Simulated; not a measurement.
**SnF3: one candidate structure**

Aim: relax SnF3 from this start, structure listed in a database for this formula (P-1, No. 2), and see where it ends.

Method: DFT PBE, scalar-relativistic, plane waves, PAW.

### Step 1. The starting structure

Symmetry: P-1, No. 2, triclinic system. Conventional cell: a = 4.192 Å, b = 7.503 Å, c = 9.292 Å, α = 89.24°, β = 86.64°, γ = 85.79°. Sn (site symmetry 1) is surrounded by 6 F at 1.96 to 2.12 Å. Sn (site symmetry 1) has 4 F at 2.09 to 2.46 Å as nearest neighbours. Around F (site symmetry 1) lie 1 Sn at 1.97 Å. F (site symmetry 1) is surrounded by 1 Sn at 1.96 Å. F (site symmetry 1) has 2 Sn at 2.08 to 2.12 Å as nearest neighbours. Around F (site symmetry 1) lie 1 Sn at 1.98 Å. F (site symmetry 1) has 1 Sn at 2.09 Å as nearest neighbours. F (site symmetry 1) is surrounded by 2 Sn at 2.02 to 2.39 Å.

As a file:

```
Sn F
1.0
     4.19225    0.00000    0.00000
     0.55042    7.48299    0.00000
     0.54392    0.08328    9.27589
Sn F
4 12
Direct
  0.77441 0.74088 0.83352
  0.22559 0.25912 0.16648
  0.03907 0.72262 0.30563
  0.96093 0.27738 0.69437
  0.13487 0.35206 0.36295
  0.86513 0.64794 0.63705
  0.76703 0.80196 0.03782
  0.23297 0.19804 0.96218
  0.27752 0.75146 0.83069
  0.72248 0.24854 0.16931
  0.26260 0.00687 0.23328
  0.73740 0.99313 0.76672
  0.51546 0.30065 0.60251
  0.48453 0.69935 0.39749
  0.23777 0.52137 0.11844
  0.76223 0.47863 0.88156
```

### Step 2. A first look at the start

Contents of input.yaml:

```yaml
crystal:
  lattice:
    - [4.192246, 0.0, 0.0]
    - [0.550421, 7.482987, 0.0]
    - [0.543916, 0.083285, 9.275894]
  atoms:
    - { symbol: Sn, position: [0.774405, 0.740876, 0.833525] }
    - { symbol: Sn, position: [0.225595, 0.259124, 0.166475] }
    - { symbol: Sn, position: [0.039073, 0.722618, 0.305626] }
    - { symbol: Sn, position: [0.960927, 0.277382, 0.694374] }
    - { symbol: F, position: [0.134874, 0.352062, 0.362949] }
    - { symbol: F, position: [0.865126, 0.647938, 0.637051] }
    - { symbol: F, position: [0.767034, 0.801958, 0.037819] }
    - { symbol: F, position: [0.232966, 0.198042, 0.962181] }
    - { symbol: F, position: [0.277518, 0.751463, 0.830689] }
    - { symbol: F, position: [0.722482, 0.248537, 0.169311] }
    - { symbol: F, position: [0.262605, 0.006874, 0.233279] }
    - { symbol: F, position: [0.737395, 0.993126, 0.766721] }
    - { symbol: F, position: [0.515465, 0.300648, 0.602511] }
    - { symbol: F, position: [0.484535, 0.699352, 0.397489] }
    - { symbol: F, position: [0.237768, 0.521366, 0.118437] }
    - { symbol: F, position: [0.762232, 0.478634, 0.881563] }
basis:
  ecutwfc: 420
kpoints:
  mp_grid: { grid: [4, 4, 2] }
hamiltonian:
  xc: pbe
scf:
  occupations: { method: gaussian, width: 0.1 }
  lower_state_search: "off"
output:
  forces: true
  stress: true
  eigenvalues: true
```

The run is started by

```console
dft run input.yaml --threads 4 --pin off --max-ram 10240MiB --backend cpu --events-out ev --progress --plain --runs-dir out
```

The program printed, shortened:

```text
Warning: RAYON_NUM_THREADS=4 ignored (pool sized by the plan → 4); use --threads N
[...]
Pseudopotentials: kind: paw
Pseudopotential: Sn, paw, valence charge 14, recommended cutoff 420 eV (normal), Sn.paw
Pseudopotential: F, paw, valence charge 7, recommended cutoff 420 eV (normal), F.paw
Functional definition: PBE
[...]
Crystal: 16 atoms, lattice volume = 290.990 Å³
Basis set: ecut = 420 eV, 5677 PW (Γ), exchange–correlation on 60×108×128 points (8 copies of the dense FFT grid, shifted against one another)
Bands: 86, of which v1, the nominal top of the filled ones, is band 70 counted from 1 (69 counted from 0)
Symmetry: 2 space group operations
Space group: P-1 (ITA 2), of the structure as read, at distance tolerance 6.6e-5 Å
[...]
E sigma→0 (E₀):  -33801.074350 eV
Fermi energy:    3.672396 eV
[...]
--- Forces (eV/Å), atoms counted from 1 ---
  atom   1  Sn     0.04754203     0.00401796     0.21574378
  atom   2  Sn    -0.04754203    -0.00401796    -0.21574378
  atom   3  Sn     0.05821955    -0.06968344     0.05770088
  atom   4  Sn    -0.05821955     0.06968344    -0.05770088
  atom   5  F     -0.04464921    -0.00002000    -0.07018409
  atom   6  F      0.04464921     0.00002000     0.07018409
  atom   7  F     -0.08032181    -0.01981686    -0.25225704
  atom   8  F      0.08032181     0.01981686     0.25225704
[...]
--- Stress (GPa, compression-positive) ---
        0.141741      -0.110615       0.203430
       -0.110614       0.067289      -0.187838
        0.203429      -0.187838      -0.431659
  P = ⅓ Tr σ = -0.0742 GPa (-0.742 kbar)
--- Band table (eV; the first three rows and the last of 20) ---
[...]
```

Wall time 4.4 s (4 threads of Intel Xeon 6975P-C (Granite Rapids), shared host); peak memory 1 GiB.

From the probe: pressure -0.1 GPa, largest force 0.27 eV/Å, gap on this mesh 1.81 eV. By this gap the next run takes a mesh of 8×4×4 and a smearing of 0.02 eV.

### Step 3. The relaxation

Edit input.yaml of step 2 so:

```diff
@@ -25,3 +25,3 @@
 kpoints:
-  mp_grid: { grid: [4, 4, 2] }
+  mp_grid: { grid: [8, 4, 4] }
 hamiltonian:
@@ -29,4 +29,3 @@
 scf:
-  occupations: { method: gaussian, width: 0.1 }
-  lower_state_search: "off"
+  occupations: { method: gaussian, width: 0.02 }
 output:
@@ -35 +34,6 @@
   eigenvalues: true
+relax:
+  adjacent_minimum: "off"
+  f_tol: 0.01
+  max_steps: 80
+  cell: { stress_tol: 0.05 }
```

The run is started by

```console
dft run input.yaml --threads 4 --pin off --max-ram 10240MiB --backend cpu --events-out ev --progress --plain --runs-dir out
```

The program printed:

```text
Warning: RAYON_NUM_THREADS=4 ignored (pool sized by the plan → 4); use --threads N
Engine: dft, x86_64-unknown-linux-gnu
Pseudopotentials: kind: paw
Pseudopotential: Sn, paw, valence charge 14, recommended cutoff 420 eV (normal), Sn.paw
Pseudopotential: F, paw, valence charge 7, recommended cutoff 420 eV (normal), F.paw
Functional definition: PBE
  parameter kappa = 0.804
  parameter beta = 0.06672455060314922
  exchange = pbe_x(kappa = kappa, mu = beta*pi^2/3)
  correlation = pbe_c(beta = beta)
Crystal: 16 atoms, lattice volume = 290.990 Å³
Basis set: ecut = 420 eV, 5677 PW (Γ), exchange–correlation on 60×108×128 points (8 copies of the dense FFT grid, shifted against one another)
Bands: 86, of which v1, the nominal top of the filled ones, is band 70 counted from 1 (69 counted from 0)
Symmetry: 2 space group operations
Space group: P-1 (ITA 2), of the structure as read, at distance tolerance 6.6e-5 Å
k-points: 68 of 128
Non-local potential: Sn, projectors of the file, l = 0: 2, l = 1: 2, l = 2: 2, l = 3: 2
Non-local potential: F, projectors of the file, l = 0: 2, l = 1: 2, l = 2: 1
PAW form: soft (Blöchl's): semilocal exchange-correlation on the pseudo side does not see the compensation charge
PAW one-centre angular grid: Sn, 590 points (default); XC on 64 Gauss nodes
PAW one-centre angular grid: F, 110 points (default); XC on 64 Gauss nodes
Initial density: superposition of atomic densities (neutral atoms: chi_scale 0, normalization atom), corrected by the library's trained network
Initial wavefunctions: pseudopotential atomic-orbital guess
Functional: x = pbe(κ = 0.804, μ = 0.2195149727645171), c = pbe(β = 0.06672455060314922)
SCF iter   1: F=—  HF=-33801.075733 eV  |F-HF|=—  |Δ(HF+E_count)|=         —  Δρ=2.63e-3  dr2=2.44e-2  ethr=1.77e-3  ⟨swp⟩=6.0  Hψ=23468  notcnv=0  defer=13
preconditioner: auto → Resta (q_TF=auto, 2.415 Å⁻¹)  ε∞=2.9  [insulator: Δε(μ)=1.942 eV  Ē_g=18.577 eV  σ=0.020 eV  W_gap=1.00  n_scr=70 (ndim 8)  ℏωp=25.8 eV  f_vac=0.256  D(μ)=0.00/eV (n_scr^D=0)  ε∞_Penn≈2.9]
SCF iter   2: F=—  HF=-33801.075777 eV  |F-HF|=—  |Δ(HF+E_count)|=   4.42e-5  Δρ=1.42e-3  dr2=5.45e-3  ethr=1.74e-5  ⟨swp⟩=2.4  Hψ=12141  notcnv=0  defer=596
SCF iter   3: F=—  HF=-33801.075032 eV  |F-HF|=—  |Δ(HF+E_count)|=   7.45e-4  Δρ=7.29e-4  dr2=1.82e-3  ethr=3.89e-6  ⟨swp⟩=2.0  Hψ=9824  notcnv=0  defer=596
SCF iter   4: F=—  HF=-33801.074642 eV  |F-HF|=—  |Δ(HF+E_count)|=   3.90e-4  Δρ=1.89e-4  dr2=1.15e-4  ethr=1.30e-6  ⟨swp⟩=2.0  Hψ=9656  notcnv=0  defer=596
SCF iter   5: F=—  HF=-33801.074642 eV  |F-HF|=—  |Δ(HF+E_count)|=   9.17e-8  Δρ=7.65e-5  dr2=1.37e-5  ethr=8.21e-8  ⟨swp⟩=2.0  Hψ=9332  notcnv=0  defer=596
SCF iter   6: F=—  HF=-33801.074559 eV  |F-HF|=—  |Δ(HF+E_count)|=   8.37e-5  Δρ=5.52e-5  dr2=5.78e-6  ethr=9.80e-9  ⟨swp⟩=2.0  Hψ=10012  notcnv=0  defer=596
SCF iter   7: F=—  HF=-33801.074558 eV  |F-HF|=—  |Δ(HF+E_count)|=   7.51e-7  Δρ=1.16e-5  dr2=2.98e-7  ethr=4.13e-9  ⟨swp⟩=2.0  Hψ=9644  notcnv=0  defer=596
SCF iter   8: F=-33801.074558 eV  HF=-33801.074558 eV  |F-HF|=3.47e-9  |Δ(HF+E_count)|=   2.56e-7  Δρ=5.24e-6  dr2=5.77e-8  ethr=7.14e-11  ⟨swp⟩=11.8  Hψ=29157  notcnv=0
SCF 1 converged in 8 iterations: F = -33801.074558 eV  dr2 = 5.77e-8
relax step   1: F+E_penalty+E_count = -33801.07455804 eV  Δ(F+E_penalty+E_count) = +0.000e0 eV  max|allowed force component| = 2.522e-1 eV/Å  Δτ_max = 0.0000 Å  P = -0.074 GPa  Ω = 290.990 Å³  (8 SCF iters, dr2 threshold 1.00e-7 eV, accepted)
[... from here on, the SCF cycles and remarks between the steps are left out, and one step in 2 is shown ...]
relax step   2: F+E_penalty+E_count = -33801.15790341 eV  Δ(F+E_penalty+E_count) = -8.335e-2 eV  max|allowed force component| = 1.351e-1 eV/Å  Δτ_max = 0.1940 Å  P = -0.173 GPa  Ω = 295.683 Å³  energy of the carried Pulay correction = -1.616e-2 eV  (8 SCF iters, dr2 threshold 1.60e-6 eV, accepted)
relax step   4: F+E_penalty+E_count = -33801.28218272 eV  Δ(F+E_penalty+E_count) = -4.617e-2 eV  max|allowed force component| = 1.340e-1 eV/Å  Δτ_max = 0.1942 Å  P = -0.137 GPa  Ω = 289.181 Å³  energy of the carried Pulay correction = +6.297e-3 eV  (8 SCF iters, dr2 threshold 1.60e-6 eV, accepted)
relax step   6: F+E_penalty+E_count = -33801.36061603 eV  Δ(F+E_penalty+E_count) = -4.760e-2 eV  max|allowed force component| = 1.860e-1 eV/Å  Δτ_max = 0.1946 Å  P = -0.344 GPa  Ω = 289.606 Å³  energy of the carried Pulay correction = +4.812e-3 eV  (7 SCF iters, dr2 threshold 1.60e-6 eV, accepted)
relax step   8: F+E_penalty+E_count = -33801.45923805 eV  Δ(F+E_penalty+E_count) = -6.066e-2 eV  max|allowed force component| = 2.545e-1 eV/Å  Δτ_max = 0.2000 Å  P = +0.254 GPa  Ω = 287.742 Å³  energy of the carried Pulay correction = +1.133e-2 eV  (8 SCF iters, dr2 threshold 1.60e-6 eV, accepted)
relax step  10: F+E_penalty+E_count = -33801.50838993 eV  Δ(F+E_penalty+E_count) = -9.011e-3 eV  max|allowed force component| = 1.563e-1 eV/Å  Δτ_max = 0.1951 Å  P = +0.127 GPa  Ω = 287.132 Å³  energy of the carried Pulay correction = +1.348e-2 eV  (8 SCF iters, dr2 threshold 1.31e-6 eV, accepted)
relax step  12: F+E_penalty+E_count = -33801.52075055 eV  Δ(F+E_penalty+E_count) = +7.857e-4 eV  max|allowed force component| = 6.492e-2 eV/Å  Δτ_max = 0.0936 Å  P = +0.194 GPa  Ω = 291.570 Å³  energy of the carried Pulay correction = -2.013e-3 eV  (7 SCF iters, dr2 threshold 7.88e-7 eV, accepted)
relax step  14: F+E_penalty+E_count = -33801.52914458 eV  Δ(F+E_penalty+E_count) = +1.700e-3 eV  max|allowed force component| = 2.625e-2 eV/Å  Δτ_max = 0.0184 Å  P = -0.013 GPa  Ω = 292.113 Å³  energy of the carried Pulay correction = -3.893e-3 eV  (8 SCF iters, dr2 threshold 3.07e-8 eV, accepted)
relax step  16: F+E_penalty+E_count = -33801.52730745 eV  Δ(F+E_penalty+E_count) = +7.047e-4 eV  max|allowed force component| = 2.267e-2 eV/Å  Δτ_max = 0.0312 Å  P = -0.008 GPa  Ω = 293.208 Å³  energy of the carried Pulay correction = -7.669e-3 eV  (8 SCF iters, dr2 threshold 5.15e-8 eV, accepted)
relax step  18: F+E_penalty+E_count = -33801.52784449 eV  Δ(F+E_penalty+E_count) = -1.022e-3 eV  max|allowed force component| = 5.039e-2 eV/Å  Δτ_max = 0.0219 Å  P = +0.049 GPa  Ω = 293.331 Å³  energy of the carried Pulay correction = -8.094e-3 eV  (7 SCF iters, dr2 threshold 7.56e-8 eV, accepted)
relax step  20: F+E_penalty+E_count = -33801.52808000 eV  Δ(F+E_penalty+E_count) = +1.859e-4 eV  max|allowed force component| = 1.116e-2 eV/Å  Δτ_max = 0.0086 Å  P = +0.012 GPa  Ω = 293.329 Å³  energy of the carried Pulay correction = -8.085e-3 eV  (8 SCF iters, dr2 threshold 6.55e-9 eV, accepted)
relax step  22: F+E_penalty+E_count = -33801.52823336 eV  Δ(F+E_penalty+E_count) = -1.688e-4 eV  max|allowed force component| = 2.901e-3 eV/Å  Δτ_max = 0.0021 Å  P = +0.005 GPa  Ω = 293.299 Å³  energy of the carried Pulay correction = -7.985e-3 eV  (6 SCF iters, dr2 threshold 1.00e-8 eV, accepted)
relax step  24: F+E_penalty+E_count = -33801.70325137 eV  Δ(F+E_penalty+E_count) = -4.648e-2 eV  max|allowed force component| = 8.773e-2 eV/Å  Δτ_max = 0.0696 Å  P = +0.211 GPa  Ω = 299.122 Å³  energy of the carried Pulay correction = -2.174e-2 eV  (8 SCF iters, dr2 threshold 1.60e-6 eV, accepted)
relax step  26: F+E_penalty+E_count = -33801.70366894 eV  Δ(F+E_penalty+E_count) = -1.414e-3 eV  max|allowed force component| = 4.312e-2 eV/Å  Δτ_max = 0.0504 Å  P = -0.051 GPa  Ω = 303.330 Å³  energy of the carried Pulay correction = -3.993e-2 eV  (7 SCF iters, dr2 threshold 1.55e-6 eV, accepted)
relax step  28: F+E_penalty+E_count = -33801.70335712 eV  Δ(F+E_penalty+E_count) = +4.557e-4 eV  max|allowed force component| = 2.443e-2 eV/Å  Δτ_max = 0.0284 Å  P = -0.024 GPa  Ω = 303.914 Å³  energy of the carried Pulay correction = -4.261e-2 eV  (8 SCF iters, dr2 threshold 2.24e-8 eV, accepted)
relax step  30: F+E_penalty+E_count = -33801.70380111 eV  Δ(F+E_penalty+E_count) = -5.304e-4 eV  max|allowed force component| = 9.829e-3 eV/Å  Δτ_max = 0.0088 Å  P = +0.002 GPa  Ω = 303.879 Å³  energy of the carried Pulay correction = -4.245e-2 eV  (7 SCF iters, dr2 threshold 2.25e-8 eV, accepted)
relax step  32: F+E_penalty+E_count = -33801.77620064 eV  Δ(F+E_penalty+E_count) = -2.431e-3 eV  max|allowed force component| = 2.287e-2 eV/Å  Δτ_max = 0.0741 Å  P = +0.049 GPa  Ω = 306.054 Å³  energy of the carried Pulay correction = -7.426e-3 eV  (7 SCF iters, dr2 threshold 1.03e-6 eV, accepted)
relax step  34: F+E_penalty+E_count = -33801.77193617 eV  Δ(F+E_penalty+E_count) = +2.511e-3 eV  max|allowed force component| = 9.279e-2 eV/Å  Δτ_max = 0.0372 Å  P = -0.056 GPa  Ω = 308.400 Å³  energy of the carried Pulay correction = -1.593e-2 eV  (8 SCF iters, dr2 threshold 4.55e-8 eV, accepted)
relax step  36: F+E_penalty+E_count = -33801.77292066 eV  Δ(F+E_penalty+E_count) = +4.537e-4 eV  max|allowed force component| = 3.771e-3 eV/Å  Δτ_max = 0.0068 Å  P = +0.006 GPa  Ω = 308.408 Å³  energy of the carried Pulay correction = -1.594e-2 eV  (7 SCF iters, dr2 threshold 4.32e-8 eV, accepted)
relax step  38: F+E_penalty+E_count = -33801.79174376 eV  Δ(F+E_penalty+E_count) = +1.967e-3 eV  max|allowed force component| = 1.549e-2 eV/Å  Δτ_max = 0.0337 Å  P = +0.008 GPa  Ω = 309.606 Å³  energy of the carried Pulay correction = -3.931e-3 eV  (8 SCF iters, dr2 threshold 9.25e-8 eV, accepted)
relax step  40: F+E_penalty+E_count = -33801.79670630 eV  Δ(F+E_penalty+E_count) = -5.700e-3 eV  max|allowed force component| = 7.364e-3 eV/Å  Δτ_max = 0.0000 Å  P = +0.018 GPa  Ω = 309.865 Å³  stress off target by 7.28e-2 GPa  SCF on the basis re-selected at this cell (its energy is not comparable with the rows above)  (6 SCF iters)
relax step  42: F+E_penalty+E_count = -33801.79725196 eV  Δ(F+E_penalty+E_count) = -1.201e-3 eV  max|allowed force component| = 3.554e-3 eV/Å  Δτ_max = 0.0000 Å  P = -0.002 GPa  Ω = 310.202 Å³  stress off target by 3.31e-2 GPa  SCF on the basis re-selected at this cell (its energy is not comparable with the rows above)  (6 SCF iters)
[... 1 line left out ...]
SCF converged after 6 iterations
Free energy (F): -33801.797252 eV
Harris-Foulkes:  -33801.797252 eV  (|F-HF|=1.46e-11)
Internal energy: -33801.797252 eV  (E = F + TS)
E sigma→0 (E₀):  -33801.797252 eV
Fermi energy:    2.952069 eV
--- Per-component energies (eV) ---
  E_band       = -1381.684448
  E_kinetic    = 3214.002766
  E_local      = -14809.771878  (includes V_loc(G=0)·N_el)
  E_nonlocal   = 756.392716
  E_hartree    = 6646.287468
  E_xc         = -2476.365766
  E_vxc        = -1596.929658  (∫ρ·V_xc dr)
  E_paw        = -18967.701318  (= ΣΔE_a)
  E_vpaw       = -2237.977946  (= ΣTr[D̂ρ^β])
  E_aug_tail   = 0.024735  (compensation charges beyond the density's cutoff)
  E_ewald      = -8164.665975
  E_smearing   = -0.000000  (= −TS)
  E_closure    = -0.000000  (closes the sum)
  Σ components = -33801.797252   (vs F -33801.797252, Δ=0.00e0)
--- Forces (eV/Å), atoms counted from 1 ---
  atom   1  Sn    -0.00110235    -0.00355356     0.00125359
  atom   2  Sn     0.00110235     0.00355356    -0.00125359
  atom   3  Sn     0.00136463    -0.00353899    -0.00076591
  atom   4  Sn    -0.00136463     0.00353899     0.00076591
  atom   5  F      0.00053691     0.00023925    -0.00093800
  atom   6  F     -0.00053691    -0.00023925     0.00093800
  atom   7  F      0.00036843     0.00015698    -0.00127206
  atom   8  F     -0.00036843    -0.00015698     0.00127206
  atom   9  F      0.00124472     0.00112606     0.00055375
  atom  10  F     -0.00124472    -0.00112606    -0.00055375
  atom  11  F     -0.00028622    -0.00192106     0.00062740
  atom  12  F      0.00028622     0.00192106    -0.00062740
  atom  13  F      0.00083731     0.00041184     0.00017405
  atom  14  F     -0.00083731    -0.00041184    -0.00017405
  atom  15  F     -0.00208301     0.00261687    -0.00048876
  atom  16  F      0.00208301    -0.00261687     0.00048876
  max |Σ_I F_I| component: 0.00e0 eV/Å
--- Stress (GPa, compression-positive) ---
       -0.005662       0.015203      -0.027305
        0.015203       0.002104      -0.006386
       -0.027305      -0.006386      -0.003119
  P = ⅓ Tr σ = -0.0022 GPa (-0.022 kbar)
--- Band table (eV; the first three rows and the last of 68) ---
[... 4 lines left out ...]
--- Relaxed structure (37 steps of the walk, 37 accepted, 5 SCFs on fresh bases) ---
  F+E_penalty+E_count = -33801.79725196 eV   max|allowed force component| = 3.554e-3 eV/Å   (the final SCF, on the basis selected at the relaxed cell)
  cell:  # Å, volume = 310.2019 Å³
    - [4.147041509003791, 0.3603989924851908, -0.16294844300787859]
    - [1.187783281326324, 8.586903531075404, 0.04087785426756107]
    - [0.18466606556349785, 0.2189966592874372, 8.811857987200355]
  atoms:
    - { symbol: Sn, position: [0.8991264381862157, 0.7427016006040267, 0.7608454824718531] }
    - { symbol: Sn, position: [0.10087356181378444, 0.2572983993959735, 0.23915451752814687] }
    - { symbol: Sn, position: [-0.11570346124006747, 0.748550183691318, 0.2740388938647203] }
    - { symbol: Sn, position: [1.1157034612400678, 0.2514498163086821, 0.7259611061352796] }
    - { symbol: F, position: [0.0870587587078323, 0.30497666422553127, 0.45801491721985277] }
    - { symbol: F, position: [0.912941241292168, 0.6950233357744685, 0.5419850827801471] }
    - { symbol: F, position: [0.8895099009026357, 0.7802637091091564, -0.02047689486500686] }
    - { symbol: F, position: [0.11049009909736407, 0.21973629089084362, 1.0204768948650065] }
    - { symbol: F, position: [0.39949408476805603, 0.7417640213652653, 0.7602290020961618] }
    - { symbol: F, position: [0.6005059152319437, 0.25823597863473435, 0.23977099790383816] }
    - { symbol: F, position: [0.20785098588769807, 0.030608494223106922, 0.2909346655452659] }
    - { symbol: F, position: [0.7921490141123024, 0.9693915057768928, 0.7090653344547342] }
    - { symbol: F, position: [0.585336219765495, 0.3372257237218767, 0.6897989958631] }
    - { symbol: F, position: [0.4146637802345045, 0.6627742762781235, 0.3102010041368999] }
    - { symbol: F, position: [-0.008280789339416748, 0.4891691857094077, 0.1919188386800738] }
    - { symbol: F, position: [1.0082807893394163, 0.5108308142905924, 0.8080811613199264] }
```

It took 11 min on 4 threads of Intel Xeon 6975P-C (Granite Rapids), shared host; peak memory 1.7 GiB.

The steps of the relaxation:

| step | energy from step 1 (eV/cell) | largest force component (eV/Å) | pressure (GPa) | volume (Å³) |
| --- | --- | --- | --- | --- |
| 1 | 0.0000 | 0.2522 | -0.07 | 290.99 |
| 2 | -0.0833 | 0.1351 | -0.17 | 295.68 |
| 3 | -0.1615 | 0.1609 | 0.68 | 289.00 |
| 4 | -0.2076 | 0.1340 | -0.14 | 289.18 |
| 5 | -0.2385 | 0.1366 | -0.35 | 289.24 |
| 6 | -0.2861 | 0.1860 | -0.34 | 289.61 |
| 7 | -0.3240 | 0.3000 | -0.25 | 289.45 |
| 8 | -0.3847 | 0.2545 | 0.25 | 287.74 |
| 9 | -0.4248 | 0.1449 | -0.04 | 287.25 |
| 10 | -0.4338 | 0.1563 | 0.13 | 287.13 |
| 11 | -0.4470 | 0.1123 | -0.01 | 290.98 |
| 12 | -0.4462 | 0.0649 | 0.19 | 291.57 |
| 13 | -0.4563 | 0.0222 | 0.05 | 291.31 |
| 14 | -0.4546 | 0.0263 | -0.01 | 292.11 |
| 15 | -0.4535 | 0.0287 | -0.03 | 292.73 |
| 16 | -0.4527 | 0.0227 | -0.01 | 293.21 |
| 17 | -0.4523 | 0.0348 | -0.02 | 293.54 |
| 18 | -0.4533 | 0.0504 | 0.05 | 293.33 |
| 19 | -0.4537 | 0.0102 | 0.01 | 293.27 |
| 20 | -0.4535 | 0.0112 | 0.01 | 293.33 |
| 21 | -0.4535 | 0.0127 | -0.02 | 293.34 |
| 22 | -0.4537 | 0.0029 | 0.00 | 293.30 |
| 23 | -0.5822 | 0.0075 | 0.60 | 293.30 |
| 24 | -0.6287 | 0.0877 | 0.21 | 299.12 |
| 25 | -0.6277 | 0.1576 | 0.06 | 301.78 |
| 26 | -0.6291 | 0.0431 | -0.05 | 303.33 |
| 27 | -0.6293 | 0.0189 | -0.03 | 303.63 |
| 28 | -0.6288 | 0.0244 | -0.02 | 303.91 |
| 29 | -0.6287 | 0.0190 | 0.00 | 303.98 |
| 30 | -0.6292 | 0.0098 | 0.00 | 303.88 |
| 31 | -0.6992 | 0.0097 | 0.17 | 303.88 |
| 32 | -0.7016 | 0.0229 | 0.05 | 306.05 |
| 33 | -0.6999 | 0.0270 | 0.00 | 307.57 |
| 34 | -0.6974 | 0.0928 | -0.06 | 308.40 |
| 35 | -0.6988 | 0.0263 | 0.06 | 308.25 |
| 36 | -0.6984 | 0.0038 | 0.01 | 308.41 |
| 37 | -0.7192 | 0.0047 | 0.05 | 308.41 |
| 38 | -0.7172 | 0.0155 | 0.01 | 309.61 |
| 39 | -0.7164 | 0.0072 | 0.01 | 309.86 |
| 40 | -0.7221 | 0.0074 | 0.02 | 309.86 |
| 41 | -0.7215 | 0.0036 | 0.00 | 310.20 |
| 42 | -0.7227 | 0.0036 | 0.00 | 310.20 |

Step 1 is the start. Steps 23, 31, 37, 40, 42 each repeat the geometry before them on a plane-wave basis chosen anew, so the energy can jump there without any move.

|  | before | after | change |
| --- | --- | --- | --- |
| a (Å) | 4.192 | 4.166 | -0.6 % |
| b (Å) | 7.503 | 8.669 | +15.5 % |
| c (Å) | 9.292 | 8.817 | -5.1 % |
| α (°) | 89.24 | 88.16 | -1.2 % |
| β (°) | 86.64 | 90.92 | +4.9 % |
| γ (°) | 85.79 | 77.18 | -10.0 % |
| volume (Å³/atom) | 18.19 | 19.39 | +6.6 % |
| shortest distance (Å) | 1.957 | 1.953 | -0.2 % |
| space group (0.01 Å) | P-1 | P-1 | same |

The run keeps the 2 symmetry operations of the start, so it could not have lowered the symmetry.

(Continued in part 2 of 3.)
